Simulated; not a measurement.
# Sc2GaN2: one candidate of a structure search, part 2 of 3

Where does this trial cell of Sc2GaN2 go when cell and atoms are let free?

DFT PBE, scalar-relativistic, plane waves, PAW. Earlier steps stand in the parts before.

### 4 Rough relaxation on the coarse mesh

The input, input.yaml:

```yaml
crystal:
  lattice:
    - [-1.77086269, 1.77086269, 5.79534286]
    - [1.77086269, -1.77086269, 5.79534286]
    - [1.77086269, 1.77086269, -5.79534286]
  atoms:
    - { symbol: Sc, position: [0.66364276, 0.66364276, 0.0] }
    - { symbol: Sc, position: [0.33635724, 0.33635724, 0.0] }
    - { symbol: Ga, position: [0.0, 0.0, 0.0] }
    - { symbol: "N", position: [0.86334896, 0.86334896, 0.0] }
    - { symbol: "N", position: [0.13665104, 0.13665104, 0.0] }
basis:
  ecutwfc: 420
kpoints:
  mp_grid: { grid: [6, 6, 6] }
hamiltonian:
  xc: pbe
scf:
  occupations: { method: gaussian, width: 0.1 }
  lower_state_search: "off"
output:
  forces: true
  stress: true
  eigenvalues: true
relax:
  adjacent_minimum: "off"
  f_tol: 0.04
  max_steps: 70
  cell: { stress_tol: 0.4 }
```

Launch:

```sh
$ dft run input.yaml --threads 1 --pin off --max-ram 2560MiB --backend cpu --events-out ev --progress --plain --runs-dir out
```

The log of the run:

```text
Warning: RAYON_NUM_THREADS=1 ignored (pool sized by the plan → 1); use --threads N
basis.fft_grid_basis auto: the FFT boxes are laid along the combinations [[1, 0, 1], [0, 1, 1], [0, 0, 1]] of the cell's own vectors, 3.542, 3.542 and 6.313 Å long. The dense box has 24×24×45 points. Along the cell's own vectors, as sized, it would have 45×45×45, 3.52 times as many. Of the 16 symmetry operations that the crystal satisfies within crystal.symmetry.tolerance (time reversal apart; of a slab, those that keep its plane) the dense box along the cell's own vectors carries 16, and the one as laid loses 12 of those. basis.fft_grid_basis: typed keeps the cell's own vectors: state it where this run's energies or levels are differenced outside the engine with another run's, or held beside a run that keeps those vectors.
Engine: dft, x86_64-unknown-linux-gnu
Pseudopotentials: kind: paw
Pseudopotential: Sc, paw, valence charge 11, recommended cutoff 420 eV (normal), Sc.paw
Pseudopotential: Ga, paw, valence charge 13, recommended cutoff 420 eV (normal), Ga.paw
Pseudopotential: N, paw, valence charge 5, recommended cutoff 420 eV (normal), N.paw
Functional definition: PBE
  parameter kappa = 0.804
  parameter beta = 0.06672455060314922
  exchange = pbe_x(kappa = kappa, mu = beta*pi^2/3)
  correlation = pbe_c(beta = beta)
Crystal: 5 atoms, lattice volume = 72.696 Å³
Basis set: ecut = 420 eV, 1419 PW (Γ), FFT grids on a1+a3, a2+a3, a3, exchange–correlation on 48×48×90 points (8 copies of the dense FFT grid, shifted against one another)
Bands: 28, of which v1, the nominal top of the filled ones, is band 23 counted from 1 (22 counted from 0)
Symmetry: 16 space group operations
Space group: I4/mmm (ITA 139), of the structure as read, at distance tolerance 4.2e-5 Å
k-points: 30 of 216
Non-local potential: Sc, projectors of the file, l = 0: 3, l = 1: 2, l = 2: 3, l = 3: 1
Non-local potential: Ga, projectors of the file, l = 0: 2, l = 1: 2, l = 2: 3, l = 3: 1
Non-local potential: N, projectors of the file, l = 0: 2, l = 1: 2, l = 2: 1
PAW form: soft (Blöchl's): semilocal exchange-correlation on the pseudo side does not see the compensation charge
PAW one-centre angular grid: Sc, 590 points (default); XC on 64 Gauss nodes
PAW one-centre angular grid: Ga, 590 points (default); XC on 64 Gauss nodes
PAW one-centre angular grid: N, 110 points (default); XC on 64 Gauss nodes
Initial density: superposition of atomic densities (neutral atoms: chi_scale 0, normalization atom), corrected by the library's trained network
Initial wavefunctions: pseudopotential atomic-orbital guess
Functional: x = pbe(κ = 0.804, μ = 0.2195149727645171), c = pbe(β = 0.06672455060314922)
SCF iter   1: F=—  HF=-8824.579862 eV  |F-HF|=—  |Δ(HF+E_count)|=         —  Δρ=8.06e-3  dr2=5.05e-2  ethr=1.77e-3  ⟨swp⟩=5.3  Hψ=3539  notcnv=0
preconditioner: auto → Kerker (q_TF=auto, 2.519 Å⁻¹)  [metal: Δε(μ)=0.065 eV  Ē_g=11.321 eV  σ=0.100 eV  W_gap=0.33  n_scr=24 (ndim 8)  ℏωp=23.5 eV  f_vac=0.000  D(μ)=2.50/eV (n_scr^D=20)]
SCF iter   2: F=—  HF=-8824.570156 eV  |F-HF|=—  |Δ(HF+E_count)|=   9.71e-3  Δρ=2.17e-3  dr2=3.28e-3  ethr=1.12e-4  ⟨swp⟩=2.0  Hψ=1453  notcnv=0  defer=1
SCF iter   3: F=—  HF=-8824.569687 eV  |F-HF|=—  |Δ(HF+E_count)|=   4.69e-4  Δρ=1.37e-3  dr2=1.63e-3  ethr=7.28e-6  ⟨swp⟩=2.0  Hψ=1180  notcnv=0  defer=1
SCF iter   4: F=—  HF=-8824.569349 eV  |F-HF|=—  |Δ(HF+E_count)|=   3.38e-4  Δρ=4.43e-4  dr2=1.62e-4  ethr=3.62e-6  ⟨swp⟩=2.0  Hψ=1237  notcnv=0  defer=1
SCF iter   5: F=—  HF=-8824.569309 eV  |F-HF|=—  |Δ(HF+E_count)|=   4.00e-5  Δρ=2.00e-4  dr2=4.10e-5  ethr=3.59e-7  ⟨swp⟩=2.0  Hψ=1248  notcnv=0  defer=1
SCF iter   6: F=—  HF=-8824.569230 eV  |F-HF|=—  |Δ(HF+E_count)|=   7.92e-5  Δρ=7.71e-5  dr2=5.35e-6  ethr=9.12e-8  ⟨swp⟩=2.0  Hψ=1252  notcnv=0  defer=1
SCF iter   7: F=—  HF=-8824.569229 eV  |F-HF|=—  |Δ(HF+E_count)|=   7.60e-7  Δρ=1.37e-5  dr2=5.20e-7  ethr=1.19e-8  ⟨swp⟩=2.7  Hψ=1213  notcnv=0  defer=1
SCF iter   8: F=-8824.569229 eV  HF=-8824.569229 eV  |F-HF|=1.73e-8  |Δ(HF+E_count)|=   1.73e-8  Δρ=3.40e-6  dr2=2.39e-8  ethr=2.22e-10  ⟨swp⟩=6.7  Hψ=3222  notcnv=0
SCF 1 converged in 8 iterations: F = -8824.569229 eV  dr2 = 2.39e-8
relax step   1: F+E_penalty+E_count = -8824.56922891 eV  Δ(F+E_penalty+E_count) = +0.000e0 eV  max|allowed force component| = 1.145e1 eV/Å  Δτ_max = 0.0000 Å  P = +7.586 GPa  Ω = 72.696 Å³  (8 SCF iters, dr2 threshold 1.00e-7 eV, accepted)
Crystal: 5 atoms, lattice volume = 65.090 Å³
Basis set: ecut = 420 eV, 1263 PW (Γ), FFT grids on a1+a3, a2+a3, a3, exchange–correlation on 48×48×90 points (8 copies of the dense FFT grid, shifted against one another)
Initial density: handed on by an earlier stage of this run
Initial wavefunctions: those handed on with the density
iter 1 solved again at ethr=1.70e-4 eV; its pass at ethr=3.10e-3 eV (dr2=7.66e-2 eV) is discarded
SCF iter   1: F=—  HF=-8827.139451 eV  |F-HF|=—  |Δ(HF+E_count)|=         —  Δρ=1.24e-2  dr2=7.71e-2  ethr=1.70e-4  ⟨swp⟩=1.1  Hψ=5147  notcnv=0
preconditioner: auto → Kerker (q_TF=auto, 2.566 Å⁻¹)  [metal: Δε(μ)=0.021 eV  Ē_g=17.247 eV  σ=0.100 eV  W_gap=0.12  n_scr=20 (ndim 8)  ℏωp=29.5 eV  f_vac=0.000  D(μ)=1.80/eV (n_scr^D=12)]
SCF iter   2: F=—  HF=-8827.132405 eV  |F-HF|=—  |Δ(HF+E_count)|=   7.05e-3  Δρ=7.63e-3  dr2=3.24e-2  ethr=1.70e-4  ⟨swp⟩=1.0  Hψ=840  notcnv=0
SCF iter   3: F=—  HF=-8827.129415 eV  |F-HF|=—  |Δ(HF+E_count)|=   2.99e-3  Δρ=2.41e-3  dr2=4.74e-3  ethr=7.21e-5  ⟨swp⟩=2.0  Hψ=1324  notcnv=0
SCF iter   4: F=—  HF=-8827.127408 eV  |F-HF|=—  |Δ(HF+E_count)|=   2.01e-3  Δρ=8.64e-4  dr2=1.44e-3  ethr=1.05e-5  ⟨swp⟩=2.0  Hψ=1262  notcnv=0
SCF iter   5: F=—  HF=-8827.127202 eV  |F-HF|=—  |Δ(HF+E_count)|=   2.06e-4  Δρ=4.48e-4  dr2=2.67e-4  ethr=3.19e-6  ⟨swp⟩=2.8  Hψ=1240  notcnv=0
SCF iter   6: F=—  HF=-8827.127072 eV  |F-HF|=—  |Δ(HF+E_count)|=   1.30e-4  Δρ=2.31e-4  dr2=4.72e-5  ethr=5.93e-7  ⟨swp⟩=2.0  Hψ=1245  notcnv=0
SCF iter   7: F=—  HF=-8827.127062 eV  |F-HF|=—  |Δ(HF+E_count)|=   9.90e-6  Δρ=5.01e-5  dr2=2.01e-6  ethr=1.05e-7  ⟨swp⟩=2.0  Hψ=1273  notcnv=0
SCF iter   8: F=-8827.127062 eV  HF=-8827.127062 eV  |F-HF|=3.61e-8  |Δ(HF+E_count)|=   3.46e-7  Δρ=1.09e-5  dr2=4.65e-8  ethr=1.11e-9  ⟨swp⟩=7.2  Hψ=4010  notcnv=0
SCF 2 converged in 8 iterations: F = -8827.127062 eV  dr2 = 4.65e-8
relax step   2: F+E_penalty+E_count = -8827.12706160 eV  Δ(F+E_penalty+E_count) = -2.558e0 eV  max|allowed force component| = 6.070e0 eV/Å  Δτ_max = 0.1253 Å  P = +7.684 GPa  Ω = 65.090 Å³  energy of the carried Pulay correction = +1.500e-2 eV  (8 SCF iters, dr2 threshold 5.00e-7 eV, accepted)
Crystal: 5 atoms, lattice volume = 60.253 Å³
Basis set: ecut = 420 eV, 1151 PW (Γ), FFT grids on a1+a3, a2+a3, a3, exchange–correlation on 48×48×90 points (8 copies of the dense FFT grid, shifted against one another)
iter 1 solved again at ethr=1.35e-4 eV; its pass at ethr=3.10e-3 eV (dr2=6.09e-2 eV) is discarded
SCF iter   1: F=—  HF=-8828.393324 eV  |F-HF|=—  |Δ(HF+E_count)|=         —  Δρ=1.33e-2  dr2=6.18e-2  ethr=1.35e-4  ⟨swp⟩=1.9  Hψ=6324  notcnv=0
preconditioner: auto → Kerker (q_TF=auto, 2.599 Å⁻¹)  [metal: Δε(μ)=0.045 eV  Ē_g=17.424 eV  σ=0.100 eV  W_gap=0.25  n_scr=20 (ndim 8)  ℏωp=30.6 eV  f_vac=0.000  D(μ)=2.11/eV (n_scr^D=12)]
SCF iter   2: F=—  HF=-8828.383343 eV  |F-HF|=—  |Δ(HF+E_count)|=   9.98e-3  Δρ=7.94e-3  dr2=2.46e-2  ethr=1.35e-4  ⟨swp⟩=1.0  Hψ=841  notcnv=0
SCF iter   3: F=—  HF=-8828.377784 eV  |F-HF|=—  |Δ(HF+E_count)|=   5.56e-3  Δρ=1.42e-3  dr2=6.93e-4  ethr=5.47e-5  ⟨swp⟩=2.0  Hψ=1307  notcnv=0
SCF iter   4: F=—  HF=-8828.377871 eV  |F-HF|=—  |Δ(HF+E_count)|=   8.63e-5  Δρ=5.49e-4  dr2=2.06e-4  ethr=1.54e-6  ⟨swp⟩=2.0  Hψ=1304  notcnv=0
SCF iter   5: F=—  HF=-8828.377855 eV  |F-HF|=—  |Δ(HF+E_count)|=   1.54e-5  Δρ=2.25e-4  dr2=4.19e-5  ethr=4.58e-7  ⟨swp⟩=2.3  Hψ=1290  notcnv=0
SCF iter   6: F=—  HF=-8828.377846 eV  |F-HF|=—  |Δ(HF+E_count)|=   8.94e-6  Δρ=7.84e-5  dr2=6.47e-6  ethr=9.31e-8  ⟨swp⟩=2.6  Hψ=1520  notcnv=0
SCF iter   7: F=—  HF=-8828.377846 eV  |F-HF|=—  |Δ(HF+E_count)|=   2.92e-7  Δρ=3.93e-5  dr2=1.28e-6  ethr=1.44e-8  ⟨swp⟩=2.1  Hψ=1130  notcnv=0
SCF iter   8: F=-8828.377845 eV  HF=-8828.377846 eV  |F-HF|=3.69e-7  |Δ(HF+E_count)|=   2.23e-7  Δρ=2.53e-5  dr2=4.17e-7  ethr=1.11e-9  ⟨swp⟩=7.4  Hψ=4387  notcnv=0
SCF 3 converged in 8 iterations: F = -8828.377845 eV  dr2 = 4.17e-7
relax step   3: F+E_penalty+E_count = -8828.37784544 eV  Δ(F+E_penalty+E_count) = -1.251e0 eV  max|allowed force component| = 2.250e0 eV/Å  Δτ_max = 0.0941 Å  P = +10.977 GPa  Ω = 60.253 Å³  energy of the carried Pulay correction = +2.543e-2 eV  (8 SCF iters, dr2 threshold 5.00e-7 eV, accepted)
[... from here on, the SCF cycles and remarks between the steps are left out ...]
relax step   4: F+E_penalty+E_count = -8828.86192642 eV  Δ(F+E_penalty+E_count) = -4.841e-1 eV  max|allowed force component| = 5.505e-1 eV/Å  Δτ_max = 0.1100 Å  P = -0.132 GPa  Ω = 64.010 Å³  energy of the carried Pulay correction = +1.726e-2 eV  (9 SCF iters, dr2 threshold 5.00e-7 eV, accepted)
relax step   5: F+E_penalty+E_count = -8828.91972936 eV  Δ(F+E_penalty+E_count) = -5.780e-2 eV  max|allowed force component| = 7.500e-1 eV/Å  Δτ_max = 0.0936 Å  P = +1.147 GPa  Ω = 64.141 Å³  energy of the carried Pulay correction = +1.698e-2 eV  (8 SCF iters, dr2 threshold 5.00e-7 eV, accepted)
relax step   6: F+E_penalty+E_count = -8828.97232470 eV  Δ(F+E_penalty+E_count) = -5.260e-2 eV  max|allowed force component| = 6.239e-2 eV/Å  Δτ_max = 0.0465 Å  P = -1.060 GPa  Ω = 65.662 Å³  energy of the carried Pulay correction = +1.381e-2 eV  (8 SCF iters, dr2 threshold 5.00e-7 eV, accepted)
relax step   7: F+E_penalty+E_count = -8828.97594721 eV  Δ(F+E_penalty+E_count) = -3.623e-3 eV  max|allowed force component| = 4.390e-2 eV/Å  Δτ_max = 0.0063 Å  P = +0.601 GPa  Ω = 64.843 Å³  energy of the carried Pulay correction = +1.551e-2 eV  (6 SCF iters, dr2 threshold 5.00e-7 eV, accepted)
relax step   8: F+E_penalty+E_count = -8828.97609332 eV  Δ(F+E_penalty+E_count) = -1.461e-4 eV  max|allowed force component| = 8.650e-3 eV/Å  Δτ_max = 0.0022 Å  P = -0.006 GPa  Ω = 65.046 Å³  energy of the carried Pulay correction = +1.509e-2 eV  (6 SCF iters, dr2 threshold 5.00e-7 eV, accepted)
relax step   9: F+E_penalty+E_count = -8828.99323466 eV  Δ(F+E_penalty+E_count) = -1.714e-2 eV  max|allowed force component| = 1.818e-2 eV/Å  Δτ_max = 0.0000 Å  P = +0.207 GPa  Ω = 65.046 Å³  stress off target by 9.87e-1 GPa  SCF on the basis re-selected at this cell (its energy is not comparable with the rows above)  (7 SCF iters)
relax step  10: F+E_penalty+E_count = -8828.99485245 eV  Δ(F+E_penalty+E_count) = -1.618e-3 eV  max|allowed force component| = 2.817e-3 eV/Å  Δτ_max = 0.0082 Å  P = +0.073 GPa  Ω = 65.386 Å³  energy of the carried Pulay correction = -6.027e-4 eV  (7 SCF iters, dr2 threshold 5.00e-7 eV, accepted)
iter 1 solved again at ethr=1.48e-8 eV; its pass at ethr=3.10e-3 eV (dr2=6.66e-6 eV) is discarded
SCF iter   1: F=—  HF=-8828.995442 eV  |F-HF|=—  |Δ(HF+E_count)|=         —  Δρ=1.51e-4  dr2=4.93e-7  ethr=1.48e-8  ⟨swp⟩=3.3  Hψ=5427  notcnv=0
preconditioner: auto → Kerker (q_TF=auto, 2.564 Å⁻¹)  [metal: Δε(μ)=0.062 eV  Ē_g=16.961 eV  σ=0.100 eV  W_gap=0.34  n_scr=20 (ndim 8)  ℏωp=29.4 eV  f_vac=0.000  D(μ)=2.02/eV (n_scr^D=12)]
SCF iter   2: F=—  HF=-8828.995537 eV  |F-HF|=—  |Δ(HF+E_count)|=   9.47e-5  Δρ=7.70e-5  dr2=1.45e-7  ethr=1.10e-9  ⟨swp⟩=2.1  Hψ=1447  notcnv=0
SCF iter   3: F=—  HF=-8828.995553 eV  |F-HF|=—  |Δ(HF+E_count)|=   1.68e-5  Δρ=7.93e-6  dr2=2.57e-8  ethr=3.22e-10  ⟨swp⟩=2.1  Hψ=1169  notcnv=0
SCF iter   4: F=—  HF=-8828.995554 eV  |F-HF|=—  |Δ(HF+E_count)|=   8.39e-8  Δρ=2.43e-6  dr2=4.00e-9  ethr=5.70e-11  ⟨swp⟩=2.0  Hψ=1267  notcnv=0
SCF iter   5: F=-8828.995554 eV  HF=-8828.995554 eV  |F-HF|=1.18e-9  |Δ(HF+E_count)|=   1.06e-8  Δρ=9.06e-7  dr2=1.31e-9  ethr=7.11e-12  ⟨swp⟩=3.4  Hψ=2383  notcnv=0
SCF 11 converged in 5 iterations: F = -8828.995554 eV  dr2 = 1.31e-9
relax step  11: F+E_penalty+E_count = -8828.99555352 eV  Δ(F+E_penalty+E_count) = -7.011e-4 eV  max|allowed force component| = 2.963e-3 eV/Å  Δτ_max = 0.0000 Å  P = +0.086 GPa  Ω = 65.386 Å³  stress off target by 2.31e-1 GPa  SCF on the basis re-selected at this cell (its energy is not comparable with the rows above)  (5 SCF iters)
basis re-selected at this cell: Δ(F+E_penalty+E_count) = -7.011e-4 eV, ΔP = +0.013 GPa vs the last step (what re-selecting the basis moved, of the pressure what is left beyond the Pulay correction that the steps carried, after the strain that the cell walked since its last selection, with what the two solves' SCF thresholds leave and, on support functions, any second-order correction that the steps lacked; it is no measure of the basis error at this ecutwfc). This SCF's stress stands 2.31e-1 GPa from its target on what of the cell is left free (relax.cell.stress_tol is 4.00e-1 GPa) and its largest allowed force component is 2.96e-3 eV/Å (relax.f_tol is 4.00e-2 eV/Å): within both
SCF converged after 5 iterations
Free energy (F): -8828.995554 eV
Harris-Foulkes:  -8828.995554 eV  (|F-HF|=1.18e-9)
Internal energy: -8828.985462 eV  (E = F + TS)
E sigma→0 (E₀):  -8828.990508 eV
Entropy (-TS):   -0.010092 eV (-2.018 meV/atom)
Fermi energy:    12.267548 eV
--- Per-component energies (eV) ---
  E_band       = -237.615180
  E_kinetic    = 904.328739
  E_local      = -3475.230761  (includes V_loc(G=0)·N_el)
  E_nonlocal   = 676.718303
  E_hartree    = 1405.509582
  E_xc         = -402.119927
  E_vxc        = -474.776322  (∫ρ·V_xc dr)
  E_paw        = -4152.921944  (= ΣΔE_a)
  E_vpaw       = -679.674721  (= ΣTr[D̂ρ^β])
  E_aug_tail   = 0.000069  (compensation charges beyond the density's cutoff)
  E_ewald      = -3785.269523
  E_smearing   = -0.010092  (= −TS)
  E_closure    = -0.000000  (closes the sum)
  Σ components = -8828.995554   (vs F -8828.995554, Δ=0.00e0)
--- Forces (eV/Å), atoms counted from 1 ---
  atom   1  Sc     0.00000000    -0.00000000     0.00296284
  atom   2  Sc    -0.00000000    -0.00000000    -0.00296284
  atom   3  Ga    -0.00000000     0.00000000     0.00000000
  atom   4  N      0.00000000    -0.00000000    -0.00180551
  atom   5  N      0.00000000    -0.00000000     0.00180551
  max |Σ_I F_I| component: 1.56e-17 eV/Å
--- Stress (GPa, compression-positive) ---
        0.014012      -0.000000       0.000000
       -0.000000       0.014012       0.000000
        0.000000       0.000000       0.231448
  P = ⅓ Tr σ = 0.0865 GPa (0.865 kbar)
--- Band table (eV; the first three rows and the last of 30) ---
  k-point 0: bands = ["-36.9058", "-36.8381", "-15.7989", "-15.4890", "-15.4189", "-15.4189", "-15.3100", "-15.3100", "-3.2135", "-2.7687", "-2.6372", "-2.6372", "-2.6077", "-2.1953", "-1.9691", "4.2338", "8.1865", "9.3449", "10.3838", "10.3838", "10.9406", "10.9406", "11.8003", "12.9335", "14.7877", "14.7877", "15.3456", "15.6556"]
  k-point 1: bands = ["-36.8796", "-36.8287", "-15.7730", "-15.5963", "-15.5026", "-15.4176", "-15.3934", "-15.3763", "-3.0289", "-2.7160", "-2.6554", "-2.6517", "-2.6344", "-1.8346", "-1.5939", "4.7867", "7.9334", "8.5365", "9.1575", "9.2258", "9.7587", "9.9799", "13.6608", "14.3630", "14.3885", "14.8182", "15.4435", "15.6916"]
  k-point 2: bands = ["-36.8276", "-36.8104", "-15.7518", "-15.6682", "-15.6523", "-15.5432", "-15.5081", "-15.4521", "-2.9311", "-2.6966", "-2.6835", "-2.6807", "-2.6026", "-1.4583", "-1.3708", "6.3341", "7.5927", "8.1278", "8.5435", "9.0347", "9.2331", "10.4734", "12.8464", "13.0458", "13.5391", "15.2076", "15.7080", "16.2835"]
  k-point 29: bands = ["-36.9055", "-36.8384", "-15.7907", "-15.4980", "-15.4191", "-15.4191", "-15.3098", "-15.3098", "-3.0419", "-2.7687", "-2.6373", "-2.6373", "-2.6077", "-2.5584", "-1.7612", "4.1128", "7.4914", "10.3387", "10.3387", "11.0709", "11.0709", "11.7152", "11.7593", "13.0054", "13.5227", "14.2293", "14.2293", "15.3477"]
--- Relaxed structure (9 steps of the walk, 9 accepted, 2 SCFs on fresh bases) ---
  F+E_penalty+E_count = -8828.99555352 eV   max|allowed force component| = 2.963e-3 eV/Å   (the final SCF, on the basis selected at the relaxed cell)
  cell:  # Å, volume = 65.3856 Å³
    - [-1.575860960256597, 1.575860960256597, 6.582432978717657]
    - [1.575860960256597, -1.575860960256597, 6.582432978717657]
    - [1.575860960256597, 1.575860960256597, -6.582432978717657]
  atoms:
    - { symbol: Sc, position: [0.6645249822380053, 0.6645249822380053, 6.08475554862627e-34] }
    - { symbol: Sc, position: [0.3354750177619946, 0.3354750177619946, 6.026333444273563e-34] }
    - { symbol: Ga, position: [-8.530922200751198e-19, -8.53092220075119e-19, 1.0901149217246164e-33] }
    - { symbol: N, position: [0.829926798131329, 0.829926798131329, -7.506997668034113e-34] }
    - { symbol: N, position: [0.17007320186867098, 0.17007320186867098, -7.868443126900301e-34] }
```

It took 24 s on 1 thread of Intel Xeon Gold 6455B (Sapphire Rapids), shared host; peak memory 0.42 GiB.

The steps of the relaxation:

```
step  energy from step 1 (eV/cell)  largest force component (eV/Å)  pressure (GPa)  volume (Å³)
   1                        0.0000                         11.4470            7.59        72.70
   2                       -2.5578                          6.0695            7.68        65.09
   3                       -3.8086                          2.2504           10.98        60.25
   4                       -4.2927                          0.5505           -0.13        64.01
   5                       -4.3505                          0.7500            1.15        64.14
   6                       -4.4031                          0.0624           -1.06        65.66
   7                       -4.4067                          0.0439            0.60        64.84
   8                       -4.4069                          0.0086           -0.01        65.05
   9                       -4.4240                          0.0182            0.21        65.05
  10                       -4.4256                          0.0028            0.07        65.39
  11                       -4.4263                          0.0030            0.09        65.39
```

Step 1 is the start. Steps 9, 11 each repeat the geometry before them on a plane-wave basis chosen anew, so the energy can jump there without any move.

Lengths and angles in the start's conventional setting:

|  | before | after | change |
| --- | --- | --- | --- |
| a (Å) | 3.542 | 3.152 | -11.0 % |
| b (Å) | 3.542 | 3.152 | -11.0 % |
| c (Å) | 11.591 | 13.165 | +13.6 % |
| volume (Å³/atom) | 14.54 | 13.08 | -10.1 % |
| shortest distance (Å) | 1.584 | 2.177 | +37.5 % |
| space group (0.01 Å) | I4/mmm | I4/mmm | same |

Forces and stress were held to the start's 16 operations: a distortion of lower symmetry was not tested.

### 5 Spin check on a coarse mesh

The input, input.yaml:

```yaml
crystal:
  lattice:
    - [-1.5758609603, 1.5758609603, 6.5824329787]
    - [1.5758609603, -1.5758609603, 6.5824329787]
    - [1.5758609603, 1.5758609603, -6.5824329787]
  atoms:
    - { symbol: Sc, position: [0.6645249822, 0.6645249822, 0.0] }
    - { symbol: Sc, position: [0.3354750178, 0.3354750178, 0.0] }
    - { symbol: Ga, position: [0.0, 0.0, 0.0] }
    - { symbol: "N", position: [0.8299267981, 0.8299267981, 0.0], spin: 1.0 }
    - { symbol: "N", position: [0.1700732019, 0.1700732019, 0.0], spin: 1.0 }
basis:
  ecutwfc: 420
kpoints:
  mp_grid: { grid: [8, 8, 8] }
hamiltonian:
  xc: pbe
scf:
  occupations: { method: gaussian, width: 0.1 }
  lower_state_search: "off"
output:
  forces: true
  stress: true
  eigenvalues: true
  populations: true
magnetization:
  spin_polarized: true
```

Launch:

```sh
$ dft run input.yaml --threads 1 --pin off --max-ram 2560MiB --backend cpu --events-out ev --progress --plain --runs-dir out
```

The log of the run (excerpt; [...] marks lines left out):

```text
[...]
SCF converged after 17 iterations
Magnetization: -0.0000 μB (22.5000 up, 22.5000 down)
Absolute magnetization: 0.0000 μB (∫|ρ↑−ρ↓|, with the PAW one-centre terms)
Spin contamination: 0.0000 ħ² per cell (⟨S²⟩ above its minimum at these occupations)
[...]
       -0.000000       0.027302       0.000000
       -0.000000       0.000000       1.672157
  P = ⅓ Tr σ = 0.5756 GPa (5.756 kbar)
--- Band table (eV; the first three rows and the last of 118) ---
[...]
--- Löwdin populations: 5 sites ---
  site symbol       q [e]    m [muB]
     0     Sc     10.0786    -0.0000
     1     Sc     10.0786    -0.0000
     2     Ga     13.1725    -0.0000
     3      N      5.7754     0.0000
     4      N      5.7754     0.0000
  spilling = 0.002657 (of n_electrons = 45.000000)
```

Wall time 12 s (1 thread of Intel Xeon Gold 6455B (Sapphire Rapids), shared host); peak memory 0.49 GiB.

Per atom:

```tsv
atom	Löwdin electrons
Sc1	10.08
Sc2	10.08
Ga3	13.17
N4	5.78
N5	5.78
```

The same cell is solved with trial moments on N. The largest site moment that stays is 0.00 μB and the cell's total 0.00 μB. The workflow keeps spin only above 0.25 μB on a site, so the next run goes without spin.

(Continued in part 3 of 3.)
